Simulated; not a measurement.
# Si: field gradients as cell or settings change, part 2 of 4

Aim: follow the field gradients at the nuclei of Si through further changes. The cell is an entry of the Crystallography Open Database (COD). Its positions were relaxed in an earlier run. Planned: z stretched by -3 %, ions relaxed; z stretched by -2 %, ions relaxed; z stretched by -1 %, ions relaxed; z stretched by +1 %, ions relaxed.

DFT, PBE, plane-wave PAW, default files, scalar-relativistic.

## (3) Z stretched by -2 %, ions relaxed

Input file input.yaml:

```yaml
crystal:
  lattice:
    - [3.96, -2.3793, 0.0]
    - [3.96, 2.3793, 0.0]
    - [0.0, 0.0, 4.641378]
  atoms:
    - { symbol: Si, position: [0.8245616566, 0.1754383434, 0.3249456277] }
    - { symbol: Si, position: [0.6754383434, 0.3245616566, 0.8249456277] }
    - { symbol: Si, position: [0.1754383434, 0.8245616566, 0.6750543723] }
    - { symbol: Si, position: [0.3245616566, 0.6754383434, 0.1750543723] }
    - { symbol: Si, position: [0.2182909058, 0.2182909058, 0.0] }
    - { symbol: Si, position: [0.2817090942, 0.2817090942, 0.5] }
    - { symbol: Si, position: [0.7817090942, 0.7817090942, 0.0] }
    - { symbol: Si, position: [0.7182909058, 0.7182909058, 0.5] }
kpoints:
  mp_grid: { grid: [12, 12, 10] }
scf:
  occupations: { method: fermi_dirac, width: 0.05 }
hamiltonian:
  xc: pbe
  pseudopotentials: { kind: paw }
output:
  forces: true
  stress: true
  populations: true
  efg: { contact_densities: true }
  write_density: true
  write_potential: true
  elf: true
  volumetric_format: npy
relax:
  f_tol: 0.02
  max_steps: 60
```

On the command line:

```console
$ dft run input.yaml --threads 1 --pin off --max-ram 3072MiB --backend cpu --events-out ev --progress --plain --runs-dir out
```

Output:

```text
Warning: output.stress: scf.convergence.dr2_threshold = 1e-7 eV (the SCF's general default) is looser than the 8e-10 eV advised for a printed stress (1e-10 eV for each atom of the cell: 8). What an SCF threshold leaves in a stress goes as its square root, and in the free energy as the threshold itself, and one threshold admits the most on a small cell: of the crystals measured, under no hybrid functional and no lock of the moments, on runs that ended without the residual-converged pass, on stresses that held no estimate of that error, the worst erred by over 100 MPa in a component at 1e-7 eV an atom and by under 5 at 1e-10. Every solve of this run answers to scf.convergence.dr2_threshold, and the tensor of one is reported: a single SCF on the reported geometry and on this run's grids (its basis.xc_grid and basis.ecutrho_ratio typed), with scf.convergence.dr2_threshold at 8e-10 eV or tighter, prints it and tightens no other solve. Else set scf.convergence.dr2_threshold to 8e-10 eV or tighter. The threshold is an SCF's pass mark: one that does not reach it within its budget of iterations ends unconverged, or closes short of it on a stop that the run arms, and scf.convergence.dr2_threshold's page says what that costs each kind of run
Warning: RAYON_NUM_THREADS=1 ignored (pool sized by the plan → 1); use --threads N
Engine: dft, x86_64-unknown-linux-gnu
Pseudopotentials: kind: paw
Pseudopotential: Si, paw, valence charge 4, recommended cutoff 420 eV (normal), Si.paw
Functional definition: PBE
  parameter kappa = 0.804
  parameter beta = 0.06672455060314922
  exchange = pbe_x(kappa = kappa, mu = beta*pi^2/3)
  correlation = pbe_c(beta = beta)
Crystal: 8 atoms, lattice volume = 87.462 Å³
Basis set: ecut = 420 eV, 1705 PW (Γ), exchange–correlation on 64×64×64 points (8 copies of the dense FFT grid, shifted against one another)
Bands: 24, of which v1, the nominal top of the filled ones, is band 16 counted from 1 (15 counted from 0)
Symmetry: 8 space group operations
Space group: Cmce (ITA 64), of the structure as read, at distance tolerance 4.4e-5 Å
k-points: 258 of 1440
Non-local potential: Si, projectors of the file, l = 0: 2, l = 1: 2, l = 2: 2
PAW form: soft (Blöchl's): semilocal exchange-correlation on the pseudo side does not see the compensation charge
PAW one-centre angular grid: Si, 110 points (default); XC on 64 Gauss nodes
Initial density: superposition of atomic densities (neutral atoms: chi_scale 0, normalization atom), corrected by the library's trained network
Initial wavefunctions: pseudopotential atomic-orbital guess
Functional: x = pbe(κ = 0.804, μ = 0.2195149727645171), c = pbe(β = 0.06672455060314922)
SCF iter   1: F=—  HF=-5079.437042 eV  |F-HF|=—  |Δ(HF+E_count)|=         —  Δρ=5.46e-3  dr2=2.89e-2  ethr=1.77e-3  ⟨swp⟩=7.1  Hψ=36908  notcnv=0  defer=63
preconditioner: auto → Kerker (q_TF=auto, 2.307 Å⁻¹)  [metal: Δε(μ)=0.007 eV  Ē_g=9.611 eV  σ=0.050 eV  W_gap=0.04  n_scr=20 (ndim 8)  ℏωp=22.5 eV  f_vac=0.000  D(μ)=2.46/eV (n_scr^D=20)]
SCF iter   2: F=—  HF=-5079.432905 eV  |F-HF|=—  |Δ(HF+E_count)|=   4.14e-3  Δρ=3.17e-3  dr2=9.45e-3  ethr=9.04e-5  ⟨swp⟩=1.1  Hψ=8279  notcnv=0  defer=149
SCF iter   3: F=—  HF=-5079.430941 eV  |F-HF|=—  |Δ(HF+E_count)|=   1.96e-3  Δρ=2.07e-4  dr2=3.15e-5  ethr=2.95e-5  ⟨swp⟩=2.8  Hψ=9752  notcnv=0  defer=149
iter 4 did not close the SCF: its close was put off for the readings that it lacked (scf_convergence_deferred on its scf_iter line)
SCF iter   4: F=-5079.430929 eV  HF=-5079.430930 eV  |F-HF|=2.81e-7  |Δ(HF+E_count)|=   1.10e-5  Δρ=3.39e-5  dr2=7.23e-7  ethr=9.83e-8  ⟨swp⟩=2.5  Hψ=9880  notcnv=0  defer=149
iter 5 did not close the SCF: its close was put off for the readings that it lacked (scf_convergence_deferred on its scf_iter line)
SCF iter   5: F=-5079.430929 eV  HF=-5079.430929 eV  |F-HF|=6.02e-9  |Δ(HF+E_count)|=   1.90e-7  Δρ=6.08e-6  dr2=2.36e-8  ethr=2.26e-9  ⟨swp⟩=2.1  Hψ=9882  notcnv=0  defer=149
SCF iter   6: F=-5079.430929 eV  HF=-5079.430929 eV  |F-HF|=2.54e-10  |Δ(HF+E_count)|=   2.91e-9  Δρ=6.94e-7  dr2=4.88e-10  ethr=7.37e-11  ⟨swp⟩=4.8  Hψ=30635  notcnv=0
SCF 1 converged in 6 iterations: F = -5079.430929 eV  dr2 = 4.88e-10
relax step   1: F+E_penalty+E_count = -5079.43092945 eV  Δ(F+E_penalty+E_count) = +0.000e0 eV  max|allowed force component| = 9.010e-2 eV/Å  Δτ_max = 0.0000 Å  (6 SCF iters, dr2 threshold 1.00e-5 eV, accepted)
Initial density: handed on by an earlier stage of this run
Initial wavefunctions: those handed on with the density
iter 1 solved again at ethr=1.57e-7 eV; its pass at ethr=3.10e-3 eV (dr2=5.01e-5 eV) is discarded
SCF iter   1: F=—  HF=-5079.431844 eV  |F-HF|=—  |Δ(HF+E_count)|=         —  Δρ=2.40e-4  dr2=5.50e-5  ethr=1.57e-7  ⟨swp⟩=2.5  Hψ=22081  notcnv=0  defer=414
preconditioner: auto → Kerker (q_TF=auto, 2.307 Å⁻¹)  [metal: Δε(μ)=0.016 eV  Ē_g=9.608 eV  σ=0.050 eV  W_gap=0.08  n_scr=20 (ndim 8)  ℏωp=22.5 eV  f_vac=0.000  D(μ)=2.47/eV (n_scr^D=20)]
SCF iter   2: F=—  HF=-5079.431843 eV  |F-HF|=—  |Δ(HF+E_count)|=   1.74e-6  Δρ=1.38e-4  dr2=1.70e-5  ethr=1.57e-7  ⟨swp⟩=1.0  Hψ=5786  notcnv=0  defer=414
SCF iter   3: F=-5079.431837 eV  HF=-5079.431837 eV  |F-HF|=3.25e-8  |Δ(HF+E_count)|=   5.56e-6  Δρ=1.10e-5  dr2=8.50e-8  ethr=1.59e-9  ⟨swp⟩=6.2  Hψ=38349  notcnv=0
SCF 2 converged in 3 iterations: F = -5079.431837 eV  dr2 = 8.50e-8
relax step   2: F+E_penalty+E_count = -5079.43183716 eV  Δ(F+E_penalty+E_count) = -9.077e-4 eV  max|allowed force component| = 6.187e-2 eV/Å  Δτ_max = 0.0029 Å  (3 SCF iters, dr2 threshold 5.07e-7 eV, accepted)
SCF iter   1: F=—  HF=-5079.432804 eV  |F-HF|=—  |Δ(HF+E_count)|=         —  Δρ=5.58e-4  dr2=2.54e-4  ethr=1.15e-5  ⟨swp⟩=2.3  Hψ=16189  notcnv=0  defer=412
preconditioner: auto → Kerker (q_TF=auto, 2.307 Å⁻¹)  [metal: Δε(μ)=0.011 eV  Ē_g=9.607 eV  σ=0.050 eV  W_gap=0.06  n_scr=20 (ndim 8)  ℏωp=22.5 eV  f_vac=0.000  D(μ)=2.47/eV (n_scr^D=20)]
SCF iter   2: F=—  HF=-5079.432758 eV  |F-HF|=—  |Δ(HF+E_count)|=   4.61e-5  Δρ=3.27e-4  dr2=8.21e-5  ethr=7.94e-7  ⟨swp⟩=1.0  Hψ=8258  notcnv=0  defer=410
SCF iter   3: F=—  HF=-5079.432755 eV  |F-HF|=—  |Δ(HF+E_count)|=   3.26e-6  Δρ=2.14e-5  dr2=2.37e-7  ethr=2.56e-7  ⟨swp⟩=2.9  Hψ=9875  notcnv=0  defer=410
SCF iter   4: F=-5079.432755 eV  HF=-5079.432755 eV  |F-HF|=2.41e-9  |Δ(HF+E_count)|=   3.32e-8  Δρ=2.76e-6  dr2=5.54e-9  ethr=3.13e-10  ⟨swp⟩=7.0  Hψ=31600  notcnv=0
SCF 3 converged in 4 iterations: F = -5079.432755 eV  dr2 = 5.54e-9
relax step   3: F+E_penalty+E_count = -5079.43275460 eV  Δ(F+E_penalty+E_count) = -9.174e-4 eV  max|allowed force component| = 3.822e-3 eV/Å  Δτ_max = 0.0073 Å  (4 SCF iters, accepted)
NSCF: frozen V_eff on 258 k-points
the band table was solved once a step of the walk had ended and its energy, with any forces and stress, was formed, with the checks that follow a solve (34005 applications of the Hamiltonian). They found nothing against the state; the energy, forces and stress were not computed again (output.eigenvalues in the input reference)
SCF converged after 4 iterations
Free energy (F): -5079.432755 eV
Harris-Foulkes:  -5079.432755 eV  (|F-HF|=2.41e-9)
Internal energy: -5079.412509 eV  (E = F + TS)
E sigma→0 (E₀):  -5079.422632 eV
Entropy (-TS):   -0.020246 eV (-2.531 meV/atom)
Fermi energy:    14.895198 eV
--- Per-component energies (eV) ---
  E_band       = 260.225324
  E_kinetic    = 386.627921
  E_local      = 88.941050  (includes V_loc(G=0)·N_el)
  E_nonlocal   = 210.514021
  E_hartree    = 2.687445
  E_xc         = -469.884521
  E_vxc        = -411.606538  (∫ρ·V_xc dr)
  E_paw        = -4102.274943  (= ΣΔE_a)
  E_vpaw       = -19.626070  (= ΣTr[D̂ρ^β])
  E_aug_tail   = 0.000051  (compensation charges beyond the density's cutoff)
  E_ewald      = -1196.023532
  E_smearing   = -0.020246  (= −TS)
  E_closure    = -0.000000  (closes the sum)
  Σ components = -5079.432755   (vs F -5079.432755, Δ=0.00e0)
--- Forces (eV/Å), atoms counted from 1 ---
  atom   1  Si    -0.00000000     0.00146613     0.00382184
  atom   2  Si     0.00000000    -0.00146613     0.00382184
  atom   3  Si     0.00000000    -0.00146613    -0.00382184
  atom   4  Si    -0.00000000     0.00146613    -0.00382184
  atom   5  Si     0.00236529     0.00000000    -0.00000000
  atom   6  Si    -0.00236529     0.00000000     0.00000000
  atom   7  Si    -0.00236529     0.00000000     0.00000000
  atom   8  Si     0.00236529     0.00000000    -0.00000000
  max |Σ_I F_I| component: 6.94e-18 eV/Å
--- Stress (GPa, compression-positive) ---
       48.638818      -0.000000       0.000000
       -0.000000      48.482507       0.000000
        0.000000       0.000000      54.447478
  P = ⅓ Tr σ = 50.5229 GPa (505.229 kbar)
--- PAW observables at the nuclei: V_zz in 10²¹ V/m², potentials from the cell's mean, atoms counted from 1 ---
  atom   1  Si V_zz =    +1.451067   η = 0.6681   by run symmetry: allowed
            electrostatic potential = -1367.480519 V   contact ρ = 12813.077999 e/Å³
  atom   2  Si V_zz =    +1.451067   η = 0.6681   by run symmetry: allowed
            electrostatic potential = -1367.480519 V   contact ρ = 12813.077999 e/Å³
  atom   3  Si V_zz =    +1.451067   η = 0.6681   by run symmetry: allowed
            electrostatic potential = -1367.480519 V   contact ρ = 12813.077999 e/Å³
  atom   4  Si V_zz =    +1.451067   η = 0.6681   by run symmetry: allowed
            electrostatic potential = -1367.480519 V   contact ρ = 12813.077999 e/Å³
  atom   5  Si V_zz =    -0.970492   η = 0.5066   by run symmetry: allowed
            electrostatic potential = -1367.631431 V   contact ρ = 12812.808988 e/Å³
  atom   6  Si V_zz =    -0.970492   η = 0.5066   by run symmetry: allowed
            electrostatic potential = -1367.631431 V   contact ρ = 12812.808988 e/Å³
  atom   7  Si V_zz =    -0.970492   η = 0.5066   by run symmetry: allowed
            electrostatic potential = -1367.631431 V   contact ρ = 12812.808988 e/Å³
  atom   8  Si V_zz =    -0.970492   η = 0.5066   by run symmetry: allowed
            electrostatic potential = -1367.631431 V   contact ρ = 12812.808988 e/Å³
--- Band table (eV; the first three rows and the last of 258) ---
  k-point 0: bands = ["-2.2828", "4.1525", "4.4893", "5.7330", "6.3380", "6.3923", "6.4695", "6.4871", "7.0908", "11.5984", "11.6030", "11.6974", "11.9903", "12.0128", "12.4045", "12.7160", "13.1288", "13.8376", "14.2222", "14.3592", "14.6969", "21.0199", "22.0333", "22.2252"]
  k-point 1: bands = ["-2.2154", "3.0777", "5.6760", "5.7987", "6.4018", "6.4564", "6.5322", "6.5485", "7.1555", "10.8318", "11.1571", "11.1802", "11.2299", "11.5303", "12.0899", "13.2778", "14.1249", "14.5490", "14.8142", "14.8867", "15.2653", "20.0326", "22.0919", "22.4260"]
  k-point 2: bands = ["-2.0134", "1.9714", "5.9826", "6.5920", "6.6476", "6.7200", "6.7320", "7.1246", "7.3491", "9.7796", "10.3213", "10.3616", "10.3689", "10.4968", "11.1636", "14.6216", "15.5235", "15.7809", "16.0165", "16.0470", "16.4344", "18.2781", "22.2677", "22.6280"]
  k-point 257: bands = ["1.4649", "1.4649", "1.8947", "1.8947", "5.4302", "5.4302", "5.7992", "5.7992", "13.4602", "13.4602", "13.6105", "13.6105", "14.1460", "14.1460", "14.3574", "14.3574", "14.9743", "14.9743", "15.3318", "15.3318", "18.0145", "18.0145", "18.8625", "18.8625"]
--- Relaxed structure (3 steps of the walk, 3 accepted, 0 SCFs on fresh bases) ---
  F+E_penalty+E_count = -5079.43275460 eV   max|allowed force component| = 3.822e-3 eV/Å
  atoms:
    - { symbol: Si, position: [0.8224274034554714, 0.1775725965445285, 0.32497011547655125] }
    - { symbol: Si, position: [0.6775725965445284, 0.3224274034554715, 0.8249701154765512] }
    - { symbol: Si, position: [0.1775725965445285, 0.8224274034554714, 0.6750298845234487] }
    - { symbol: Si, position: [0.3224274034554715, 0.6775725965445284, 0.17502988452344875] }
    - { symbol: Si, position: [0.2185649749598486, 0.2185649749598486, 2.9199360957174433e-21] }
    - { symbol: Si, position: [0.2814350250401512, 0.2814350250401512, 0.5] }
    - { symbol: Si, position: [0.7814350250401513, 0.7814350250401513, 2.9199360957174227e-21] }
    - { symbol: Si, position: [0.7185649749598485, 0.7185649749598485, 0.5] }
--- Löwdin populations: 8 sites ---
  site symbol       q [e]
     0     Si      3.8419
     1     Si      3.8419
     2     Si      3.8419
     3     Si      3.8419
     4     Si      3.9012
     5     Si      3.9012
     6     Si      3.9012
     7     Si      3.9012
  spilling = 0.032118 (of n_electrons = 32.000000)
```

Run time: 44 s. Hardware: 1 thread of Intel Xeon 6975P-C (Granite Rapids), shared host; peak memory 0.82 GiB.

The steps of the relaxation:

| step | energy change (eV) | largest force component (eV/Å) |
| --- | --- | --- |
| 1 | 0.0000 | 0.090 |
| 2 | -0.0009 | 0.062 |
| 3 | -0.0018 | 0.004 |

Largest displacement: 0.010 Å (atom 3 and its like, Si); mean 0.006 Å.

At the end: no gap over 0.1 eV on the mesh, largest force 0.004 eV/Å, pressure 50.5 GPa.

Against step 2 (V_zz in 10²¹ V/m²):

```
site       atoms  V_zz, step 2  V_zz, step 3  η, step 2  η, step 3
 Si1  1, 2, 3, …          1.53          1.45       0.69       0.67
 Si5  5, 6, 7, …         -1.14         -0.97       0.35       0.51
```

The sizes of the gradients above 0.15 moved by 15 % at Si5 (-1.14 to -0.97).

The maps below are laid out on this run's own conventional cell (a, b, c = 7.920, 4.759, 4.641 Å).

Density in a lattice plane of the grid's cell (edges 7.92 and 4.64 Å, at 0.000 of the third edge), which holds Si.

Ten even steps from ' ' (0.07 e/Å³) to '@' (0.52 e/Å³):
```
====**%%**--==####****%%@@%%****####==--**%%**==
****####%%@@@@%%**++**%%%%%%**++**%%@@@@%%####**
%%##****##%%@@%%##****##%%##****##%%@@%%##****##
%%%%**++**%%@@@@%%####******####%%@@@@%%**++**%%
@@%%****####==--**%%**======**%%**--==####****%%
@@%%****##++..  --##**==--==**##--  ..++##****%%
@@%%****####==--**%%**======**%%**--==####****%%
%%%%**++**%%@@@@%%####******####%%@@@@%%**++**%%
%%##****##%%@@%%##****##%%##****##%%@@%%##****##
****####%%@@@@%%**++**%%%%%%**++**%%@@@@%%####**
====**%%**--==####****%%@@%%****####==--**%%**==
--==**##--  ..++##****%%@@%%****##++..  --##**==
```
Columns run along the first of these edges and rows up along the second, over one cell in 24 and 12 even steps from the bottom left corner. Atoms in the plane (fractional): Si at (0.22, 0.00), Si at (0.28, 0.50), Si at (0.78, 0.00), Si at (0.72, 0.50).

ELF in the same plane.

Ten even steps from '0' (0.16) to '9' (0.78):
```
125631256558985565213652
556778886456765468887765
776568986567776568986567
765468887765556778886456
985565213652125631256558
986563250441014405236568
985565213652125631256558
765468887765556778886456
776568986567776568986567
556778886456765468887765
125631256558985565213652
014405236568986563250441
```
Columns run along the first of these edges and rows up along the second, over one cell in 24 and 12 even steps from the bottom left corner. Atoms in the plane (fractional): Si at (0.22, 0.00), Si at (0.28, 0.50), Si at (0.78, 0.00), Si at (0.72, 0.50).

Both are smooth fields of the valence electrons: close to the nuclei they are not physical.

Maxima of ELF outside the ion cores: 0.78 on the Si–Si line, 1.2 Å from Si.

(Continued in part 3 of 4.)
